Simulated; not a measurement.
**HgPt: single points about a listed cell**

How do energy, forces, pressure and gap of HgPt change under further strains and shifts, swapped elements, other functionals? Each case is one self-consistent run.

Method: DFT PBEsol, scalar-relativistic, plane waves, PAW.

1 further run of the same task is left out (set aside as unsound or not needed).

### Step 1. Starting point

The structure is tetragonal, space group P4/mmm (No. 123). Conventional cell: a = 2.971 Å, b = 2.971 Å, c = 3.825 Å, α = 90.00°, β = 90.00°, γ = 90.00°. Hg (site symmetry 4/mmm) is surrounded by 8 Pt at 2.84 Å and 4 Hg at 2.97 Å. Pt (site symmetry 4/mmm) is surrounded by 8 Hg at 2.84 Å and 4 Pt at 2.97 Å.

Structure file:

```xyz
2
Lattice="2.9710 0.0000 0.0000 0.0000 2.9710 0.0000 0.0000 0.0000 3.8250" Properties=species:S:1:pos:R:3 pbc="T T T"
Hg    0.0000    0.0000    0.0000
Pt    1.4855    1.4855    1.9125
```

The structure comes from the Crystallography Open Database.

### Step 2. Another functional, on a distorted cell: LDA

What differs from the listed cell: strain xx, yy, zz, yz, xz, xy = -1.1, -1.1, -1.1, +0.0, +0.0, +0.0 %.

Contents of input.yaml:

```yaml
crystal:
  lattice:
    - [2.93822987, 0.0, 0.0]
    - [0.0, 2.93822987, 0.0]
    - [0.0, 0.0, 3.78281025]
  atoms:
    - { symbol: Hg, position: [0.0, 0.0, 0.0] }
    - { symbol: Pt, position: [0.5, 0.5, 0.5] }
basis:
  ecutwfc: 420
kpoints:
  mp_grid: { grid: [14, 14, 12] }
hamiltonian:
  xc: lda
scf:
  occupations: { method: gaussian, width: 0.1 }
output:
  forces: true
  stress: true
  eigenvalues: true
  write_density: true
  write_potential: true
  elf: true
  volumetric_format: npy
```

On the command line:

```bash
> dft run input.yaml --threads 1 --pin off --max-ram 1331MiB --backend cpu --events-out ev --progress --plain --runs-dir out
```

Log, shortened:

```text
Warning: RAYON_NUM_THREADS=1 ignored (pool sized by the plan → 1); use --threads N
[...]
Pseudopotentials: kind: paw
Pseudopotential: Hg, paw, valence charge 20, recommended cutoff 420 eV (normal), Hg.paw
Pseudopotential: Pt, paw, valence charge 18, recommended cutoff 420 eV (normal), Pt.paw
Functional definition: SPW92
[...]
Crystal: 2 atoms, lattice volume = 32.658 Å³
Basis set: ecut = 420 eV, 633 PW (Γ)
Bands: 23, of which v1, the nominal top of the filled ones, is band 19 counted from 1 (18 counted from 0)
Symmetry: 16 space group operations
Space group: P4/mmm (ITA 123), of the structure as read, at distance tolerance 3.2e-5 Å
k-points: 252 of 2352
[...]
SCF iter   1: F=—  HF=-25767.511586 eV  |F-HF|=—  |Δ(HF+E_count)|=         —  Δρ=9.88e-3  dr2=3.16e-2  ethr=1.77e-3  ⟨swp⟩=5.0  Hψ=21939  notcnv=0
[...]
SCF iter   7: F=-25767.504798 eV  HF=-25767.504798 eV  |F-HF|=4.97e-9  |Δ(HF+E_count)|=   4.68e-8  Δρ=6.32e-6  dr2=1.14e-8  ethr=2.63e-10  ⟨swp⟩=7.8  Hψ=33183  notcnv=0
[...]
SCF converged after 7 iterations
Free energy (F): -25767.504798 eV
[...]
E sigma→0 (E₀):  -25767.503578 eV
Entropy (-TS):   -0.002439 eV (-1.220 meV/atom)
Fermi energy:    21.962163 eV
[...]
--- Forces (eV/Å), atoms counted from 1 ---
  atom   1  Hg     0.00000000     0.00000000     0.00000000
  atom   2  Pt     0.00000000    -0.00000000    -0.00000000
[...]
--- Stress (GPa, compression-positive) ---
        4.970507      -0.000000      -0.000000
       -0.000000       4.970507      -0.000000
       -0.000000      -0.000000       5.651551
  P = ⅓ Tr σ = 5.1975 GPa (51.975 kbar)
--- Band table (eV; the first three rows and the last of 252) ---
  k-point 0: bands = ["-93.5134", "-76.2006", "-41.8039", "-41.8035", "-41.8035", "-30.3823", "-30.2893", "-30.2893", "10.8842", "12.8999", "13.0709", "14.7243", "14.7243", "15.4460", "17.8236", "18.8379", "20.7518", "20.7518", "21.0130", "23.4134", "28.9804", "30.2696", "30.2696"]
[...]
```

Wall time 33 s (1 thread of an x86-64 CPU, shared host); peak memory 0.43 GiB.

Density in a lattice plane of the grid's cell (edges 2.94 and 3.78 Å, at 0.000 of the third edge), which holds Hg.

Values in e/Å³, 12 rows by 10 columns:
```
12.60  9.56  4.42  1.26  0.36  0.24  0.36  1.26  4.42  9.56
 5.34  3.99  1.72  0.61  0.27  0.22  0.27  0.61  1.72  3.99
 1.19  0.93  0.54  0.32  0.23  0.21  0.23  0.32  0.54  0.93
 0.30  0.28  0.25  0.23  0.23  0.23  0.23  0.23  0.25  0.28
 0.15  0.16  0.18  0.22  0.26  0.27  0.26  0.22  0.18  0.16
 0.12  0.13  0.16  0.22  0.27  0.29  0.27  0.22  0.16  0.13
 0.15  0.16  0.18  0.22  0.26  0.27  0.26  0.22  0.18  0.16
 0.30  0.28  0.25  0.23  0.23  0.23  0.23  0.23  0.25  0.28
 1.19  0.93  0.54  0.32  0.23  0.21  0.23  0.32  0.54  0.93
 5.34  3.99  1.72  0.61  0.27  0.22  0.27  0.61  1.72  3.99
12.60  9.56  4.42  1.26  0.36  0.24  0.36  1.26  4.42  9.56
17.38 13.08  6.13  1.73  0.41  0.26  0.41  1.73  6.13 13.08
```
Columns run along the first of these edges and rows up along the second, over one cell in 10 and 12 even steps from the bottom left corner. Atoms in the plane (fractional): Hg at (0.00, 0.00).

ELF in the same plane.

Ten even steps from '0' (0.12) to '9' (0.78):
```
887654311011345678
766543211011234566
655443211111234455
544322111111122344
333221111111112233
221111111111111112
111111111111111111
000011112221111000
000011122222111000
000011122222111000
000011122222111000
000011112221111000
111111111111111111
221111111111111112
333221111111112233
544322111111122344
655443211111234455
766543211011234566
887654311011345678
997654311011345679
```
Columns run along the first of these edges and rows up along the second, over one cell in 18 and 20 even steps from the bottom left corner. Atoms in the plane (fractional): Hg at (0.00, 0.00).

Both are smooth fields of the valence electrons: close to the nuclei they are not physical.

### Step 3. Changing settings: hubbard.sites [{species: Pt, l: d, u_eff: 1.0}], hubbard.double_counting fll, preconditioner ldos

Changes to input.yaml since step 2:

```diff
@@ -14,11 +14,9 @@
   xc: lda
+  hubbard: { sites: [{ species: Pt, l: d, u_eff: 1.0 }], double_counting: fll }
 scf:
   occupations: { method: gaussian, width: 0.1 }
+  mixing: { preconditioner: ldos }
 output:
   forces: true
+  eigenvalues: true
   stress: true
-  eigenvalues: true
-  write_density: true
-  write_potential: true
-  elf: true
-  volumetric_format: npy
```

On the command line:

```bash
> dft run input.yaml --threads 1 --pin off --max-ram 1331MiB --backend cpu --events-out ev --progress --plain --runs-dir out
```

Log, shortened:

```text
Warning: RAYON_NUM_THREADS=1 ignored (pool sized by the plan → 1); use --threads N
Hg: projections on atomic orbitals take those of the free atom [Kr 4d10 4f14] 5s2 5p6 5d10 6s2, of charge +0.00 (hamiltonian.pseudopotentials.projection_atoms); the dataset's partial waves leave at most 1.0e-4 of an orbital's norm unspanned inside its sphere
Pt: projections on atomic orbitals take those of the free atom [Kr 4d10 4f14] 5s2 5p6 5d9 6s1, of charge +0.00 (hamiltonian.pseudopotentials.projection_atoms); the dataset's partial waves leave at most 9.1e-5 of an orbital's norm unspanned inside its sphere
[...]
[... 4 set-up lines as earlier in the session ...]
[...]
Crystal: 2 atoms, lattice volume = 32.658 Å³
[...]
k-points: 252 of 2352
[...]
SCF iter   1: F=—  HF=-25767.610767 eV  |F-HF|=—  |Δ(HF+E_count)|=         —  Δρ=6.76e-2  dr2=1.57e0  ethr=3.10e-3  ⟨swp⟩=4.4  Hψ=21305  notcnv=0
[...]
SCF iter   7: F=-25767.189907 eV  HF=-25767.189907 eV  |F-HF|=5.82e-10  |Δ(HF+E_count)|=   3.59e-8  Δρ=2.03e-6  dr2=9.30e-10  ethr=2.63e-10  ⟨swp⟩=5.1  Hψ=21300  notcnv=0
[...]
SCF converged after 7 iterations
Free energy (F): -25767.189907 eV
[...]
E sigma→0 (E₀):  -25767.188828 eV
Entropy (-TS):   -0.002158 eV (-1.079 meV/atom)
Fermi energy:    21.843131 eV
[...]
--- Forces (eV/Å), atoms counted from 1 ---
  atom   1  Hg    -0.00000000     0.00000000     0.00000000
  atom   2  Pt     0.00000000    -0.00000000    -0.00000000
[...]
--- Stress (GPa, compression-positive) ---
        4.935135      -0.000000      -0.000000
       -0.000000       4.935135      -0.000000
       -0.000000      -0.000000       5.086100
  P = ⅓ Tr σ = 4.9855 GPa (49.855 kbar)
--- Band table (eV; the first three rows and the last of 252) ---
[... band rows left out ...]
[...]
Occupation matrices written to <dir>
```

Run time: 50 s. Hardware: 1 thread of an x86-64 CPU, shared host; peak memory 0.53 GiB.

```csv
run,ending,energy change,pressure (GPa),gap (eV),force (eV/Å),cycles,time
step 2,converged,0,5.2,0.00,0.00,7,33 s
variant,converged,+157.4 meV/atom (U changed: no physical gain or loss),5.0,0.00,0.00,7,50 s
```

Changing the Hubbard U and mixing moves the energy by +157.4 meV/atom. The U term adds an energy of its own, so the shift says nothing about which run is better.

### Step 4. A change within a subgroup

The change: strain xx, yy, zz, yz, xz, xy = -0.5, +3.8, +7.1, -2.2, +0.1, +0.0 %.

Contents of input.yaml:

```yaml
crystal:
  lattice:
    - [2.95528341, 0.00044565, 0.00383259]
    - [0.00044565, 3.08407626, -0.06577794]
    - [0.00493425, -0.0846855, 4.097952]
  atoms:
    - { symbol: Hg, position: [0.0, 0.0, 0.0] }
    - { symbol: Pt, position: [0.5, 0.5, 0.5] }
basis:
  ecutwfc: 420
kpoints:
  mp_grid: { grid: [12, 12, 10] }
hamiltonian:
  xc: pbesol
scf:
  occupations: { method: gaussian, width: 0.1 }
output:
  forces: true
  stress: true
  eigenvalues: true
```

On the command line:

```bash
> dft run input.yaml --threads 1 --pin off --max-ram 1331MiB --backend cpu --events-out ev --progress --plain --runs-dir out
```

Log, shortened:

```text
Warning: RAYON_NUM_THREADS=1 ignored (pool sized by the plan → 1); use --threads N
[...]
[... 3 set-up lines as earlier in the session ...]
Functional definition: PBEsol
[...]
Crystal: 2 atoms, lattice volume = 37.334 Å³
Basis set: ecut = 420 eV, 721 PW (Γ), exchange–correlation on 40×48×60 points (8 copies of the dense FFT grid, shifted against one another)
Bands: 23, of which v1, the nominal top of the filled ones, is band 19 counted from 1 (18 counted from 0)
Symmetry: 2 space group operations
Space group: P-1 (ITA 2), of the structure as read, at distance tolerance 3.3e-5 Å
k-points: 724 of 1440
[...]
SCF iter   1: F=—  HF=-26051.762880 eV  |F-HF|=—  |Δ(HF+E_count)|=         —  Δρ=9.23e-3  dr2=3.75e-2  ethr=1.77e-3  ⟨swp⟩=5.0  Hψ=62682  notcnv=0
[...]
SCF iter   7: F=-26051.755919 eV  HF=-26051.755919 eV  |F-HF|=5.07e-9  |Δ(HF+E_count)|=   2.80e-8  Δρ=5.57e-6  dr2=1.29e-8  ethr=2.63e-10  ⟨swp⟩=4.6  Hψ=57586  notcnv=0
[...]
SCF converged after 7 iterations
Free energy (F): -26051.755919 eV
[...]
E sigma→0 (E₀):  -26051.754343 eV
Entropy (-TS):   -0.003152 eV (-1.576 meV/atom)
Fermi energy:    18.464676 eV
[...]
--- Forces (eV/Å), atoms counted from 1 ---
  atom   1  Hg     0.00000000     0.00000000     0.00000000
  atom   2  Pt     0.00000000     0.00000000     0.00000000
[...]
--- Stress (GPa, compression-positive) ---
       -8.453380      -0.024308      -0.039671
       -0.024308     -12.674692       0.811874
       -0.039671       0.811874     -12.847236
  P = ⅓ Tr σ = -11.3251 GPa (-113.251 kbar)
--- Band table (eV; the first three rows and the last of 724) ---
  k-point 0: bands = ["-96.4250", "-79.1586", "-44.8096", "-44.8086", "-44.7872", "-33.3870", "-33.3144", "-33.2846", "8.8206", "10.3038", "10.6190", "11.7984", "11.9824", "12.4445", "14.9175", "15.6685", "17.4009", "17.5447", "17.8557", "19.6026", "23.6711", "26.4117", "27.8179"]
[...]
```

It took 65 s on 1 thread of an x86-64 CPU, shared host; peak memory 0.72 GiB.

### Step 5. Another functional, on a distorted cell: r2SCAN

The change: strain xx, yy, zz, yz, xz, xy = -3.9, -3.9, +5.1, +0.0, +0.0, +0.0 %.

Contents of input.yaml:

```yaml
crystal:
  lattice:
    - [2.85480419, 0.0, 0.0]
    - [0.0, 2.85480419, 0.0]
    - [0.0, 0.0, 4.01965425]
  atoms:
    - { symbol: Hg, position: [0.0, 0.0, 0.0] }
    - { symbol: Pt, position: [0.5, 0.5, 0.5] }
basis:
  ecutwfc: 500
kpoints:
  mp_grid: { grid: [14, 14, 12] }
hamiltonian:
  xc: r2scan
scf:
  occupations: { method: gaussian, width: 0.1 }
output:
  forces: true
  stress: true
  eigenvalues: true
  populations: true
```

On the command line:

```bash
> dft run input.yaml --threads 1 --pin off --max-ram 1331MiB --backend cpu --events-out ev --progress --plain --runs-dir out
```

Log, shortened:

```text
Warning: RAYON_NUM_THREADS=1 ignored (pool sized by the plan → 1); use --threads N
[...]
[... 1 set-up line as earlier in the session ...]
Pseudopotential: Hg, paw, valence charge 20, recommended cutoff 500 eV (meta_gga), Hg.paw
Pseudopotential: Pt, paw, valence charge 18, recommended cutoff 500 eV (meta_gga), Pt.paw
Functional definition: r2SCAN
[...]
Crystal: 2 atoms, lattice volume = 32.760 Å³
Basis set: ecut = 500 eV, 847 PW (Γ), exchange–correlation on 96×96×120 points (64 copies of the dense FFT grid, shifted against one another)
Bands: 23, of which v1, the nominal top of the filled ones, is band 19 counted from 1 (18 counted from 0)
[... 2 set-up lines as earlier in the session ...]
k-points: 252 of 2352
[...]
SCF iter   1: F=—  HF=-26364.506400 eV  |F-HF|=—  |Δ(HF+E_count)|=         —  Δρ=1.36e-2  dr2=4.82e-2  dr2_τ=2.52e-2  ethr=1.77e-3  ⟨swp⟩=5.1  Hψ=22698  notcnv=0
[...]
SCF iter   7: F=-26364.505926 eV  HF=-26364.505926 eV  |F-HF|=1.49e-8  |Δ(HF+E_count)|=   3.70e-7  Δρ=1.10e-5  dr2=3.74e-8  dr2_τ=2.65e-9  ethr=2.63e-10  ⟨swp⟩=5.4  Hψ=23300  notcnv=0
[...]
SCF converged after 7 iterations
Free energy (F): -26364.505926 eV
[...]
E sigma→0 (E₀):  -26364.504277 eV
Entropy (-TS):   -0.003297 eV (-1.649 meV/atom)
Fermi energy:    22.055268 eV
[...]
--- Forces (eV/Å), atoms counted from 1 ---
  atom   1  Hg    -0.00000000     0.00000000     0.00000000
  atom   2  Pt     0.00000000     0.00000000     0.00000000
[...]
--- Stress (GPa, compression-positive) ---
       16.225363       0.000000       0.000000
        0.000000      16.225363       0.000000
        0.000000       0.000000      10.395557
  P = ⅓ Tr σ = 14.2821 GPa (142.821 kbar)
--- Band table (eV; the first three rows and the last of 252) ---
[... band rows left out ...]
[...]
--- Löwdin populations: 2 sites ---
  site symbol       q [e]
     0     Hg     19.1685
     1     Pt     18.3705
  spilling = 0.012130 (of n_electrons = 38.000000)
```

Run time: 54 s. Hardware: 1 thread of an x86-64 CPU, shared host; peak memory 0.54 GiB.

By site:

```csv
atom,Löwdin electrons
Hg1,19.17
Pt2,18.37
```

The Löwdin counts miss 0.46 of the 38 electrons, which the atomic orbitals do not span, so they are no charges.

### Step 6. A distortion of lower symmetry

Against the listed cell: strain xx, yy, zz, yz, xz, xy = -5.7, -1.3, +1.9, +0.0, -0.6, +0.0 %.

Contents of input.yaml:

```yaml
crystal:
  lattice:
    - [2.80260372, 0.0, -0.01800426]
    - [0.0, 2.93347627, 0.0]
    - [-0.0231795, 0.0, 3.89870775]
  atoms:
    - { symbol: Hg, position: [0.0, 0.0, 0.0] }
    - { symbol: Pt, position: [0.5, 0.5, 0.5] }
basis:
  ecutwfc: 420
kpoints:
  mp_grid: { grid: [14, 12, 10] }
hamiltonian:
  xc: pbesol
scf:
  occupations: { method: gaussian, width: 0.1 }
output:
  forces: true
  stress: true
  eigenvalues: true
```

On the command line:

```bash
> dft run input.yaml --threads 1 --pin off --max-ram 1331MiB --backend cpu --events-out ev --progress --plain --runs-dir out
```

Log, shortened:

```text
Warning: RAYON_NUM_THREADS=1 ignored (pool sized by the plan → 1); use --threads N
[...]
[... 4 set-up lines as earlier in the session ...]
[...]
Crystal: 2 atoms, lattice volume = 32.052 Å³
Basis set: ecut = 420 eV, 627 PW (Γ), exchange–correlation on 40×40×54 points (8 copies of the dense FFT grid, shifted against one another)
Bands: 23, of which v1, the nominal top of the filled ones, is band 19 counted from 1 (18 counted from 0)
Symmetry: 4 space group operations
Space group: P2/m (ITA 10), of the structure as read, at distance tolerance 3.2e-5 Å
k-points: 504 of 1680
[...]
SCF iter   1: F=—  HF=-26051.780239 eV  |F-HF|=—  |Δ(HF+E_count)|=         —  Δρ=1.03e-2  dr2=4.13e-2  ethr=1.77e-3  ⟨swp⟩=5.0  Hψ=43564  notcnv=0
[...]
SCF iter   7: F=-26051.771971 eV  HF=-26051.771971 eV  |F-HF|=2.69e-9  |Δ(HF+E_count)|=   1.76e-8  Δρ=5.07e-6  dr2=7.10e-9  ethr=2.63e-10  ⟨swp⟩=4.8  Hψ=40696  notcnv=0
the search or the solves at the SCF's close seem to have found levels that the self-consistency loop had missed (the run counts 2). By its estimate they hold under 1e-12 electrons; where the run keeps them, the occupations were computed again with them
[...]
SCF converged after 7 iterations
Free energy (F): -26051.771971 eV
[...]
E sigma→0 (E₀):  -26051.770395 eV
Entropy (-TS):   -0.003152 eV (-1.576 meV/atom)
Fermi energy:    22.662006 eV
[...]
--- Forces (eV/Å), atoms counted from 1 ---
  atom   1  Hg     0.00000000     0.00000000     0.00000000
  atom   2  Pt     0.00000000     0.00000000    -0.00000000
[...]
--- Stress (GPa, compression-positive) ---
       21.005219      -0.000000       0.749838
       -0.000000      11.553575      -0.000000
        0.749838      -0.000000      12.667663
  P = ⅓ Tr σ = 15.0755 GPa (150.755 kbar)
--- Band table (eV; the first three rows and the last of 504) ---
[... band rows left out ...]
[...]
```

It took 55 s on 1 thread of an x86-64 CPU, shared host; peak memory 0.57 GiB.

### Step 7. One element swapped, cell strained: Pt → W, first probe

Against the listed cell: W takes all sites of Pt, and lengths are scaled by 1.058 as a first guess of the size; strain xx, yy, zz, yz, xz, xy = -1.4, -1.4, -4.4, +0.0, +0.0, +0.0 %.

Contents of input.yaml:

```yaml
crystal:
  lattice:
    - [3.0990433598, 0.0, 0.0]
    - [0.0, 3.0990433598, 0.0]
    - [0.0, 0.0, 3.8684193448]
  atoms:
    - { symbol: Hg, position: [0.0, 0.0, 0.0] }
    - { symbol: W, position: [0.5, 0.5, 0.5] }
basis:
  ecutwfc: 420
kpoints:
  mp_grid: { grid: [6, 6, 6] }
hamiltonian:
  xc: pbesol
scf:
  occupations: { method: gaussian, width: 0.1 }
output:
  forces: true
  stress: true
  eigenvalues: true
```

On the command line:

```bash
> dft run input.yaml --threads 1 --pin off --max-ram 1331MiB --backend cpu --events-out ev --progress --plain --runs-dir out
```

Log, shortened:

```text
[...]
SCF converged after 6 iterations
Free energy (F): -23922.529125 eV
[...]
E sigma→0 (E₀):  -23922.524677 eV
Entropy (-TS):   -0.008896 eV (-4.448 meV/atom)
Fermi energy:    19.612607 eV
[...]
--- Forces (eV/Å), atoms counted from 1 ---
  atom   1  Hg     0.00000000     0.00000000     0.00000000
  atom   2  W      0.00000000    -0.00000000    -0.00000000
[...]
--- Stress (GPa, compression-positive) ---
      -16.667053       0.000000       0.000000
        0.000000     -16.667053      -0.000000
        0.000000      -0.000000      -8.224436
  P = ⅓ Tr σ = -13.8528 GPa (-138.528 kbar)
--- Band table (eV; the first three rows and the last of 40) ---
  k-point 0: bands = ["-96.2032", "-54.9108", "-44.5755", "-44.5419", "-44.5419", "-19.1615", "-18.9290", "-18.9290", "9.1668", "10.7717", "10.8872", "12.0660", "12.0660", "12.5732", "17.3561", "17.9376", "21.0018", "21.0018", "21.2019", "21.6067", "26.6978"]
[...]
```

Wall time 6.1 s (1 thread of an x86-64 CPU, shared host); peak memory 0.34 GiB.

### Step 8. One element swapped, cell strained: Pt → W

Changes to input.yaml since step 7:

```diff
@@ -11,3 +11,3 @@
 kpoints:
-  mp_grid: { grid: [6, 6, 6] }
+  mp_grid: { grid: [14, 14, 12] }
 hamiltonian:
```

On the command line:

```bash
> dft run input.yaml --threads 1 --pin off --max-ram 1331MiB --backend cpu --events-out ev --progress --plain --runs-dir out
```

Log, shortened:

```text
Warning: RAYON_NUM_THREADS=1 ignored (pool sized by the plan → 1); use --threads N
[...]
[... 2 set-up lines as earlier in the session ...]
Pseudopotential: W, paw, valence charge 14, recommended cutoff 420 eV (normal), W.paw
[... 1 set-up line as earlier in the session ...]
[...]
Crystal: 2 atoms, lattice volume = 37.153 Å³
Basis set: ecut = 420 eV, 733 PW (Γ), exchange–correlation on 48×48×54 points (8 copies of the dense FFT grid, shifted against one another)
Bands: 21, of which v1, the nominal top of the filled ones, is band 17 counted from 1 (16 counted from 0)
[... 1 set-up line as earlier in the session ...]
Space group: P4/mmm (ITA 123), of the structure as read, at distance tolerance 3.3e-5 Å
k-points: 252 of 2352
[...]
SCF iter   1: F=—  HF=-23922.516473 eV  |F-HF|=—  |Δ(HF+E_count)|=         —  Δρ=5.60e-3  dr2=8.45e-3  ethr=1.77e-3  ⟨swp⟩=4.6  Hψ=19998  notcnv=0
[...]
SCF iter   6: F=-23922.515762 eV  HF=-23922.515762 eV  |F-HF|=1.70e-9  |Δ(HF+E_count)|=   3.33e-8  Δρ=4.37e-6  dr2=6.29e-9  ethr=2.94e-10  ⟨swp⟩=4.5  Hψ=17791  notcnv=0
[...]
SCF converged after 6 iterations
Free energy (F): -23922.515762 eV
[...]
E sigma→0 (E₀):  -23922.510980 eV
Entropy (-TS):   -0.009563 eV (-4.782 meV/atom)
Fermi energy:    19.603217 eV
[...]
--- Forces (eV/Å), atoms counted from 1 ---
  atom   1  Hg     0.00000000     0.00000000     0.00000000
  atom   2  W      0.00000000    -0.00000000    -0.00000000
[...]
--- Stress (GPa, compression-positive) ---
      -16.546336       0.000000       0.000000
        0.000000     -16.546336      -0.000000
        0.000000      -0.000000      -8.543149
  P = ⅓ Tr σ = -13.8786 GPa (-138.786 kbar)
--- Band table (eV; the first three rows and the last of 252) ---
  k-point 0: bands = ["-96.2333", "-54.8784", "-44.6033", "-44.5720", "-44.5720", "-19.1371", "-18.8949", "-18.8949", "9.1602", "10.7463", "10.8714", "12.0419", "12.0419", "12.5453", "17.3872", "17.9521", "21.0168", "21.0168", "21.1985", "21.6362", "26.6917"]
[...]
```

Run time: 24 s. Hardware: 1 thread of an x86-64 CPU, shared host; peak memory 0.46 GiB.

### Step 9. All points side by side

| step | case | energy (meV/atom) | pressure (GPa) | largest force (eV/Å) | gap on the mesh (eV) |
| --- | --- | --- | --- | --- | --- |
| 2 | another functional, on a distorted cell: LDA | n/a | 5.2 | 0.00 | 0.00 |
| 4 | a change within a subgroup | +0.0 | -11.3 | 0.00 | 0.00 |
| 5 | another functional, on a distorted cell: r2SCAN | n/a | 14.3 | 0.00 | 0.00 |
| 6 | a distortion of lower symmetry | -8.0* | 15.1 | 0.00 | 0.00 |
| 8 | one element swapped, cell strained: Pt → W | n/a | -13.9 | 0.00 | 0.00 |

Energies are counted from step 4, with the smearing taken to zero; a star marks another k mesh, which can shift energies by itself, so starred rows don't rank against the others. Other atoms or functionals have another zero of energy (n/a). A gap of 0.00 means none on the mesh at this level.

The distorted cells of the listed formula and level show no gap on the mesh. Spin-orbit coupling is left out for Hg, Pt, W.
